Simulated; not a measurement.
**ScPd3: a listed cell, distorted in several ways**

A set of self-consistent runs on ScPd3 under moves of single atoms, further strains and shifts, swapped elements, to map its energy surface near the listed cell.

Method: DFT PBEsol, scalar-relativistic, plane waves, PAW.

1 further run of the same task is left out (set aside as unsound or not needed).

## 1. The starting structure

It takes space group Pm-3m (No. 221, cubic). The conventional cell has a = 3.969 Å, b = 3.969 Å, c = 3.969 Å, α = 90.00°, β = 90.00°, γ = 90.00°. Sc (site symmetry m-3m) has 12 Pd at 2.81 Å as nearest neighbours. Pd (site symmetry 4/mmm) has 4 Sc at 2.81 Å and 8 Pd at 2.81 Å as nearest neighbours.

Coordinates:

```
Sc Pd
1.0
     3.96900    0.00000    0.00000
     0.00000    3.96900    0.00000
     0.00000    0.00000    3.96900
Sc Pd
1 3
Direct
  0.00000 0.00000 0.00000
  0.00000 0.50000 0.50000
  0.50000 0.00000 0.50000
  0.50000 0.50000 0.00000
```

The structure comes from the Crystallography Open Database.

## 2. A change within a subgroup

The change: strain xx, yy, zz, yz, xz, xy = -1.2, -1.2, -1.2, -6.0, -6.0, +6.0 %.

input.yaml

```yaml
crystal:
  lattice:
    - [3.92272146, 0.23814, -0.23814]
    - [0.23814, 3.92272146, -0.23814]
    - [-0.23814, -0.23814, 3.92272146]
  atoms:
    - { symbol: Sc, position: [0.0, 0.0, 0.0] }
    - { symbol: Pd, position: [0.0, 0.5, 0.5] }
    - { symbol: Pd, position: [0.5, 0.0, 0.5] }
    - { symbol: Pd, position: [0.5, 0.5, 0.0] }
basis:
  ecutwfc: 420
kpoints:
  mp_grid: { grid: [9, 9, 9] }
hamiltonian:
  xc: pbesol
scf:
  occupations: { method: gaussian, width: 0.1 }
output:
  forces: true
  stress: true
  eigenvalues: true
  populations: true
```

Started as:

```
> dft run input.yaml --threads 1 --pin off --max-ram 1331MiB --backend cpu --events-out ev --progress --plain --runs-dir out
```

What it wrote, shortened:

```text
Warning: RAYON_NUM_THREADS=1 ignored (pool sized by the plan → 1); use --threads N
[...]
Pseudopotentials: kind: paw
Pseudopotential: Sc, paw, valence charge 11, recommended cutoff 420 eV (normal), Sc.paw
Pseudopotential: Pd, paw, valence charge 18, recommended cutoff 420 eV (normal), Pd.paw
Functional definition: PBEsol
[...]
Crystal: 4 atoms, lattice volume = 59.721 Å³
Basis set: ecut = 420 eV, 1161 PW (Γ), exchange–correlation on 54×54×54 points (8 copies of the dense FFT grid, shifted against one another)
Bands: 39, of which v1, the nominal top of the filled ones, is band 33 counted from 1 (32 counted from 0)
Symmetry: 12 space group operations
Space group: R-3m (ITA 166), of the structure as read, at distance tolerance 3.9e-5 Å
k-points: 85 of 729
[...]
SCF iter   1: F=—  HF=-22833.916757 eV  |F-HF|=—  |Δ(HF+E_count)|=         —  Δρ=1.42e-2  dr2=1.34e-1  ethr=1.77e-3  ⟨swp⟩=4.9  Hψ=11446  notcnv=0
[...]
SCF iter   6: F=-22833.891855 eV  HF=-22833.891855 eV  |F-HF|=1.63e-8  |Δ(HF+E_count)|=   3.43e-7  Δρ=9.11e-6  dr2=4.87e-8  ethr=1.54e-10  ⟨swp⟩=6.3  Hψ=12504  notcnv=0
[...]
SCF converged after 6 iterations
Free energy (F): -22833.891855 eV
[...]
E sigma→0 (E₀):  -22833.886306 eV
Entropy (-TS):   -0.011099 eV (-2.775 meV/atom)
Fermi energy:    18.834469 eV
[...]
--- Forces (eV/Å), atoms counted from 1 ---
  atom   1  Sc     0.00000000     0.00000000     0.00000000
  atom   2  Pd    -0.00000000    -0.00000000     0.00000000
  atom   3  Pd     0.00000000    -0.00000000    -0.00000000
  atom   4  Pd     0.00000000     0.00000000     0.00000000
[...]
--- Stress (GPa, compression-positive) ---
       11.706356     -13.231425      13.231425
      -13.231425      11.706356      13.231425
       13.231425      13.231425      11.706356
  P = ⅓ Tr σ = 11.7064 GPa (117.064 kbar)
--- Band table (eV; the first three rows and the last of 85) ---
[...]
--- Löwdin populations: 4 sites ---
  site symbol       q [e]
     0     Sc     11.6505
     1     Pd     17.3635
     2     Pd     17.3635
     3     Pd     17.3635
  spilling = 0.019367 (of n_electrons = 65.000000)
```

Run time: 19 s. Hardware: 1 thread of an x86-64 CPU, shared host; peak memory 0.44 GiB.

By site:

```
atom  Löwdin electrons
 Sc1             11.65
 Pd2             17.36
 Pd3             17.36
 Pd4             17.36
```

The Löwdin counts miss 1.26 of the 65 electrons, which the atomic orbitals do not span, so they are no charges.

## 3. A single atom displaced

Against the listed cell: atom 1 (Sc) moved by 0.04 Å.

input.yaml

```yaml
crystal:
  lattice:
    - [3.969, 0.0, 0.0]
    - [0.0, 3.969, 0.0]
    - [0.0, 0.0, 3.969]
  atoms:
    - { symbol: Sc, position: [0.0104812295, 0.0041068279, 0.0013479466] }
    - { symbol: Pd, position: [0.0, 0.5, 0.5] }
    - { symbol: Pd, position: [0.5, 0.0, 0.5] }
    - { symbol: Pd, position: [0.5, 0.5, 0.0] }
basis:
  ecutwfc: 420
kpoints:
  mp_grid: { grid: [10, 10, 10] }
hamiltonian:
  xc: pbesol
scf:
  occupations: { method: gaussian, width: 0.1 }
output:
  forces: true
  stress: true
  eigenvalues: true
  populations: true
  write_density: true
  write_potential: true
  elf: true
  volumetric_format: npy
```

Started as:

```
> dft run input.yaml --threads 1 --pin off --max-ram 1331MiB --backend cpu --events-out ev --progress --plain --runs-dir out
```

What it wrote:

```text
Warning: RAYON_NUM_THREADS=1 ignored (pool sized by the plan → 1); use --threads N
Engine: dft, x86_64-unknown-linux-gnu
Pseudopotentials: kind: paw
Pseudopotential: Sc, paw, valence charge 11, recommended cutoff 420 eV (normal), Sc.paw
Pseudopotential: Pd, paw, valence charge 18, recommended cutoff 420 eV (normal), Pd.paw
Functional definition: PBEsol
  exchange = pbesol_x
  correlation = pbesol_c
Crystal: 4 atoms, lattice volume = 62.524 Å³
Basis set: ecut = 420 eV, 1213 PW (Γ), exchange–correlation on 54×54×54 points (8 copies of the dense FFT grid, shifted against one another)
Bands: 39, of which v1, the nominal top of the filled ones, is band 33 counted from 1 (32 counted from 0)
Symmetry: 1 space group operations
Space group: P1 (ITA 1), of the structure as read, at distance tolerance 4.0e-5 Å
k-points: 504 of 1000 (time reversal used)
Non-local potential: Sc, projectors of the file, l = 0: 3, l = 1: 2, l = 2: 3, l = 3: 1
Non-local potential: Pd, projectors of the file, l = 0: 2, l = 1: 2, l = 2: 2, l = 3: 1
PAW form: soft (Blöchl's): semilocal exchange-correlation on the pseudo side does not see the compensation charge
PAW frozen core: Sc, regenerated for the run's functional, and the local potential with it (the file was generated under x = pbe(κ = 0.804, μ = 0.2195149727645171), c = pbe(β = 0.06672455060314922))
PAW frozen core: Pd, regenerated for the run's functional, and the local potential with it (the file was generated under x = pbe(κ = 0.804, μ = 0.2195149727645171), c = pbe(β = 0.06672455060314922))
PAW one-centre angular grid: Sc, 590 points (default); XC on 64 Gauss nodes
PAW one-centre angular grid: Pd, 590 points (default); XC on 64 Gauss nodes
Initial density: superposition of atomic densities (neutral atoms: chi_scale 0, normalization atom), corrected by the library's trained network
Initial wavefunctions: pseudopotential atomic-orbital guess
Functional: x = pbesol(κ = 0.804, μ = 0.12345679012345678), c = pbesol(β = 0.046)
SCF iter   1: F=—  HF=-22834.783522 eV  |F-HF|=—  |Δ(HF+E_count)|=         —  Δρ=1.20e-2  dr2=1.15e-1  ethr=1.77e-3  ⟨swp⟩=4.7  Hψ=67372  notcnv=0
preconditioner: auto → Kerker (q_TF=auto, 2.746 Å⁻¹)  [metal: Δε(μ)=0.014 eV  Ē_g=9.310 eV  σ=0.100 eV  W_gap=0.08  n_scr=26 (ndim 8)  ℏωp=29.3 eV  f_vac=0.000  D(μ)=3.29/eV (n_scr^D=26)]
SCF iter   2: F=—  HF=-22834.768794 eV  |F-HF|=—  |Δ(HF+E_count)|=   1.47e-2  Δρ=4.37e-3  dr2=1.84e-2  ethr=1.78e-4  ⟨swp⟩=1.0  Hψ=23689  notcnv=0  defer=1
SCF iter   3: F=—  HF=-22834.766430 eV  |F-HF|=—  |Δ(HF+E_count)|=   2.36e-3  Δρ=1.15e-3  dr2=1.49e-3  ethr=2.83e-5  ⟨swp⟩=1.5  Hψ=21981  notcnv=0  defer=1
SCF iter   4: F=—  HF=-22834.766208 eV  |F-HF|=—  |Δ(HF+E_count)|=   2.22e-4  Δρ=2.12e-4  dr2=4.74e-5  ethr=2.29e-6  ⟨swp⟩=1.6  Hψ=21097  notcnv=0  defer=1
SCF iter   5: F=—  HF=-22834.766169 eV  |F-HF|=—  |Δ(HF+E_count)|=   3.91e-5  Δρ=4.13e-5  dr2=1.12e-6  ethr=7.30e-8  ⟨swp⟩=2.0  Hψ=26626  notcnv=0  defer=1
SCF iter   6: F=-22834.766168 eV  HF=-22834.766168 eV  |F-HF|=2.98e-9  |Δ(HF+E_count)|=   1.13e-7  Δρ=6.12e-6  dr2=1.79e-8  ethr=1.54e-10  ⟨swp⟩=10.3  Hψ=118106  notcnv=0
SCF 1 converged in 6 iterations: F = -22834.766168 eV  dr2 = 1.79e-8
SCF converged after 6 iterations
Free energy (F): -22834.766168 eV
Harris-Foulkes:  -22834.766168 eV  (|F-HF|=2.98e-9)
Internal energy: -22834.753662 eV  (E = F + TS)
E sigma→0 (E₀):  -22834.759915 eV
Entropy (-TS):   -0.012506 eV (-3.127 meV/atom)
Fermi energy:    17.716602 eV
--- Per-component energies (eV) ---
  E_band       = -600.351217
  E_kinetic    = 1806.881362
  E_local      = -6426.807379  (includes V_loc(G=0)·N_el)
  E_nonlocal   = 738.029731
  E_hartree    = 2576.474373
  E_xc         = -609.406522
  E_vxc        = -766.061941  (∫ρ·V_xc dr)
  E_paw        = -11986.390998  (= ΣΔE_a)
  E_vpaw       = -1105.338043  (= ΣTr[D̂ρ^β])
  E_aug_tail   = 0.000646  (compensation charges beyond the density's cutoff)
  E_ewald      = -8934.571474
  E_core_change = 1.036597  (= ΣΔE_core)
  E_smearing   = -0.012506  (= −TS)
  E_closure    = -0.000000  (closes the sum)
  Σ components = -22834.766168   (vs F -22834.766168, Δ=0.00e0)
--- Forces (eV/Å), atoms counted from 1 ---
  atom   1  Sc    -0.19866387    -0.07785549    -0.02555444
  atom   2  Pd     0.00122056     0.03856496     0.01266718
  atom   3  Pd     0.09864949     0.00040437     0.01275400
  atom   4  Pd     0.09875873     0.03887233     0.00012879
  max |Σ_I F_I| component: 3.51e-5 eV/Å
--- Stress (GPa, compression-positive) ---
       -3.095399       0.019353       0.006348
        0.019353      -3.107947       0.002478
        0.006348       0.002478      -3.110015
  P = ⅓ Tr σ = -3.1045 GPa (-31.045 kbar)
--- Band table (eV; the first three rows and the last of 504) ---
  k-point 0: bands = ["-66.3044", "-66.2627", "-66.2614", "-32.1522", "-32.1517", "-32.1514", "-32.0499", "-32.0492", "-32.0491", "-31.8926", "-31.8925", "-31.8917", "-31.2838", "-10.0057", "-10.0053", "-10.0052", "10.9153", "12.7085", "12.8553", "12.8570", "13.1318", "13.1338", "13.1339", "15.4142", "15.4143", "15.4179", "16.7584", "16.7611", "17.3863", "17.8221", "17.8233", "17.8235", "20.6375", "20.6969", "20.9750", "20.9860", "21.0511", "21.6957", "21.6964"]
  k-point 1: bands = ["-66.3035", "-66.2635", "-66.2616", "-32.1495", "-32.1485", "-32.1481", "-32.0508", "-32.0501", "-32.0494", "-31.8985", "-31.8947", "-31.8939", "-31.2811", "-10.0098", "-10.0063", "-10.0058", "11.0343", "12.7739", "12.9063", "12.9403", "13.1726", "13.1968", "13.1981", "15.3591", "15.4421", "15.4456", "16.6866", "16.7691", "17.3149", "17.5713", "17.5722", "17.8236", "20.0701", "20.5652", "20.7048", "20.7866", "21.0956", "21.6839", "22.1875"]
  k-point 2: bands = ["-66.3008", "-66.2661", "-66.2616", "-32.1413", "-32.1398", "-32.1391", "-32.0536", "-32.0529", "-32.0500", "-31.9145", "-31.9005", "-31.8997", "-31.2743", "-10.0215", "-10.0078", "-10.0073", "11.3805", "12.9561", "13.0419", "13.1823", "13.2867", "13.3868", "13.3888", "15.2045", "15.5101", "15.5130", "16.4831", "16.7833", "16.9932", "16.9937", "17.1121", "17.8241", "18.9126", "20.2696", "20.2941", "20.5153", "21.0147", "21.6592", "23.1330"]
  k-point 503: bands = ["-66.2767", "-66.2765", "-66.2748", "-32.1688", "-32.1670", "-32.1668", "-32.1538", "-31.9716", "-31.9701", "-31.9699", "-31.8658", "-31.8648", "-31.2794", "-10.0291", "-10.0287", "-10.0287", "12.8995", "12.9121", "12.9135", "12.9136", "14.7629", "14.7631", "14.7649", "15.5044", "15.5046", "15.5075", "15.8163", "15.8222", "17.4835", "17.4836", "17.4843", "18.5195", "18.7559", "18.7563", "18.7592", "20.2224", "20.2249", "20.2300", "21.3329"]
--- Löwdin populations: 4 sites ---
  site symbol       q [e]
     0     Sc     11.5738
     1     Pd     17.3919
     2     Pd     17.3915
     3     Pd     17.3914
  spilling = 0.019252 (of n_electrons = 65.000000)
```

It took 2.5 min on 1 thread of an x86-64 CPU, shared host; peak memory 1 GiB.

Per atom:

```
atom  Löwdin electrons
 Sc1             11.57
 Pd2             17.39
 Pd3             17.39
 Pd4             17.39
```

The Löwdin counts miss 1.25 of the 65 electrons, which the atomic orbitals do not span, so they are no charges.

Density in a lattice plane of the grid's cell (edges 3.97 and 3.97 Å, at 0.000 of the third edge), which holds Sc and Pd.

Values in e/Å³, 12 rows by 12 columns:
```
 6.28  5.06  1.98  0.33  0.16  0.15  0.15  0.14  0.15  0.23  1.35  4.35
 2.43  1.78  0.66  0.23  0.21  0.23  0.25  0.23  0.19  0.19  0.47  1.47
 0.33  0.28  0.22  0.24  0.36  0.57  0.70  0.57  0.35  0.22  0.20  0.26
 0.14  0.15  0.20  0.36  1.08  3.05  4.58  3.04  1.06  0.35  0.20  0.15
 0.13  0.15  0.23  0.57  3.05  8.64 11.46  8.65  3.04  0.57  0.23  0.14
 0.13  0.15  0.25  0.71  4.58 11.46 13.92 11.46  4.58  0.70  0.25  0.15
 0.13  0.15  0.23  0.57  3.05  8.64 11.46  8.65  3.05  0.57  0.23  0.15
 0.15  0.16  0.20  0.36  1.08  3.05  4.58  3.04  1.07  0.35  0.20  0.15
 0.35  0.30  0.23  0.24  0.37  0.57  0.70  0.57  0.35  0.22  0.20  0.27
 2.55  1.87  0.69  0.23  0.21  0.24  0.25  0.23  0.19  0.19  0.49  1.54
 6.37  5.16  2.03  0.34  0.16  0.15  0.15  0.14  0.15  0.24  1.38  4.44
 7.37  6.66  3.00  0.43  0.16  0.13  0.13  0.12  0.14  0.28  2.06  5.96
```
Columns run along the first of these edges and rows up along the second, over one cell in 12 and 12 even steps from the bottom left corner. Atoms in the plane (fractional): Sc at (0.01, 0.00), Pd at (0.50, 0.50).

ELF in the same plane.

Ten even steps from ' ' (0.00) to '@' (0.76):
```
::--**%%@@**::....::::------::::......==%%@@%%++
##%%@@@@%%==......::----------::....  --**@@@@%%
@@@@@@%%++::....::--------------::......--**@@@@
##**++--::....::--------::--------::......::==**
::..........::----------==----------::..........
    ....::::----====++++**++++====----::::....  
....::::------==++****######****++==------::::..
::::::--------++******************++--------::::
--------------++******======******++------------
------------==++****++--::--++****++==----------
--------------++******======******++------------
::::::--------++******************++--------::::
......::::----==++****######****++==------::::..
    ....::::----====++++**++++====----::::....  
::::........::----------==----------::..........
####++--::....::--------::--------::......--++**
@@@@@@%%++::....::--------------::......==##@@@@
##%%@@@@%%++......::----------::......--##@@@@%%
::--**%%@@**::....::::------::::......==%%@@##==
  ..==%%@@##--......::------::::......++%%@@**::
```
Columns run along the first of these edges and rows up along the second, over one cell in 24 and 20 even steps from the bottom left corner. Atoms in the plane (fractional): Sc at (0.01, 0.00), Pd at (0.50, 0.50).

Both are smooth fields of the valence electrons: close to the nuclei they are not physical.

Sizes of the forces (eV/Å): Sc1 0.21, Pd2 0.04, Pd3 0.10, Pd4 0.11.

## 4. A change within a subgroup

Against the listed cell: strain xx, yy, zz, yz, xz, xy = +1.7, +0.3, +1.7, +0.3, +6.0, -0.3 %; atoms moved by 0.03 Å root mean square, at most 0.04 Å.

input.yaml

```yaml
crystal:
  lattice:
    - [4.03552044, -0.01139103, 0.23814]
    - [-0.01139103, 3.98142297, 0.01139103]
    - [0.23814, 0.01139103, 4.03552044]
  atoms:
    - { symbol: Sc, position: [-0.0050603446, 0.0075317429, 0.0050603446] }
    - { symbol: Pd, position: [-0.0018450905, 0.5002788487, 0.496194143] }
    - { symbol: Pd, position: [0.5030995782, -0.0080894403, 0.4969004218] }
    - { symbol: Pd, position: [0.503805857, 0.5002788487, 0.0018450905] }
basis:
  ecutwfc: 420
kpoints:
  mp_grid: { grid: [10, 10, 10] }
hamiltonian:
  xc: pbesol
scf:
  occupations: { method: gaussian, width: 0.1 }
output:
  forces: true
  stress: true
  eigenvalues: true
```

Started as:

```
> dft run input.yaml --threads 1 --pin off --max-ram 1331MiB --backend cpu --events-out ev --progress --plain --runs-dir out
```

What it wrote, shortened:

```text
Warning: RAYON_NUM_THREADS=1 ignored (pool sized by the plan → 1); use --threads N
[...]
Pseudopotentials: kind: paw
Pseudopotential: Sc, paw, valence charge 11, recommended cutoff 420 eV (normal), Sc.paw
Pseudopotential: Pd, paw, valence charge 18, recommended cutoff 420 eV (normal), Pd.paw
Functional definition: PBEsol
[...]
Crystal: 4 atoms, lattice volume = 64.612 Å³
Basis set: ecut = 420 eV, 1261 PW (Γ), exchange–correlation on 60×54×60 points (8 copies of the dense FFT grid, shifted against one another)
Bands: 39, of which v1, the nominal top of the filled ones, is band 33 counted from 1 (32 counted from 0)
Symmetry: 2 space group operations
Space group: Cm (ITA 8), of the structure as read, at distance tolerance 4.0e-5 Å
k-points: 282 of 1000 (time reversal used)
[...]
SCF iter   1: F=—  HF=-22834.489351 eV  |F-HF|=—  |Δ(HF+E_count)|=         —  Δρ=1.15e-2  dr2=1.06e-1  ethr=1.77e-3  ⟨swp⟩=4.6  Hψ=37355  notcnv=0
[...]
SCF iter   6: F=-22834.472493 eV  HF=-22834.472493 eV  |F-HF|=2.84e-8  |Δ(HF+E_count)|=   1.50e-7  Δρ=9.32e-6  dr2=4.87e-8  ethr=1.54e-10  ⟨swp⟩=7.1  Hψ=41626  notcnv=0
[...]
SCF converged after 6 iterations
Free energy (F): -22834.472493 eV
[...]
E sigma→0 (E₀):  -22834.466803 eV
Entropy (-TS):   -0.011381 eV (-2.845 meV/atom)
Fermi energy:    17.001624 eV
[...]
--- Forces (eV/Å), atoms counted from 1 ---
  atom   1  Sc     0.18288805    -0.09870234    -0.18288805
  atom   2  Pd     0.07175199    -0.05047097     0.07394255
  atom   3  Pd    -0.18066430     0.19961716     0.18066430
  atom   4  Pd    -0.07394255    -0.05047097    -0.07175199
[...]
--- Stress (GPa, compression-positive) ---
       -5.175526       0.311467      -8.997552
        0.311467      -7.435905      -0.311467
       -8.997552      -0.311467      -5.175526
  P = ⅓ Tr σ = -5.9290 GPa (-59.290 kbar)
--- Band table (eV; the first three rows and the last of 282) ---
[...]
```

It took 63 s on 1 thread of an x86-64 CPU, shared host; peak memory 0.73 GiB.

## 5. Substitution of an element, cell strained: Pd → Nb, first probe

What differs from the listed cell: Nb takes all sites of Pd, and lengths are scaled by 1.077 as a first guess of the size; strain xx, yy, zz, yz, xz, xy = +4.3, +4.3, +4.3, +0.0, +0.0, +0.0 %.

input.yaml

```yaml
crystal:
  lattice:
    - [4.4554795862, 0.0, 0.0]
    - [0.0, 4.4554795862, 0.0]
    - [0.0, 0.0, 4.4554795862]
  atoms:
    - { symbol: Sc, position: [0.0, 0.0, 0.0] }
    - { symbol: Nb, position: [0.0, 0.5, 0.5] }
    - { symbol: Nb, position: [0.5, 0.0, 0.5] }
    - { symbol: Nb, position: [0.5, 0.5, 0.0] }
basis:
  ecutwfc: 420
kpoints:
  mp_grid: { grid: [4, 4, 4] }
hamiltonian:
  xc: pbesol
scf:
  occupations: { method: gaussian, width: 0.1 }
output:
  forces: true
  stress: true
  eigenvalues: true
```

Started as:

```
> dft run input.yaml --threads 1 --pin off --max-ram 1331MiB --backend cpu --events-out ev --progress --plain --runs-dir out
```

What it wrote, shortened:

```text
[...]
SCF converged after 6 iterations
Free energy (F): -15595.737580 eV
[...]
E sigma→0 (E₀):  -15595.722006 eV
Entropy (-TS):   -0.031147 eV (-7.787 meV/atom)
Fermi energy:    13.161908 eV
[...]
--- Forces (eV/Å), atoms counted from 1 ---
  atom   1  Sc    -0.00000000    -0.00000000     0.00000000
  atom   2  Nb     0.00000000     0.00000000     0.00000000
  atom   3  Nb     0.00000000    -0.00000000     0.00000000
  atom   4  Nb     0.00000000    -0.00000000     0.00000000
[...]
--- Stress (GPa, compression-positive) ---
      -16.933563      -0.000000       0.000000
       -0.000000     -16.933563       0.000000
        0.000000       0.000000     -16.933563
  P = ⅓ Tr σ = -16.9336 GPa (-169.336 kbar)
--- Band table (eV; the first three rows and the last of 10) ---
[...]
```

Wall time 2.7 s (1 thread of an x86-64 CPU, shared host); peak memory 0.36 GiB.

[end of part 1 of 2]
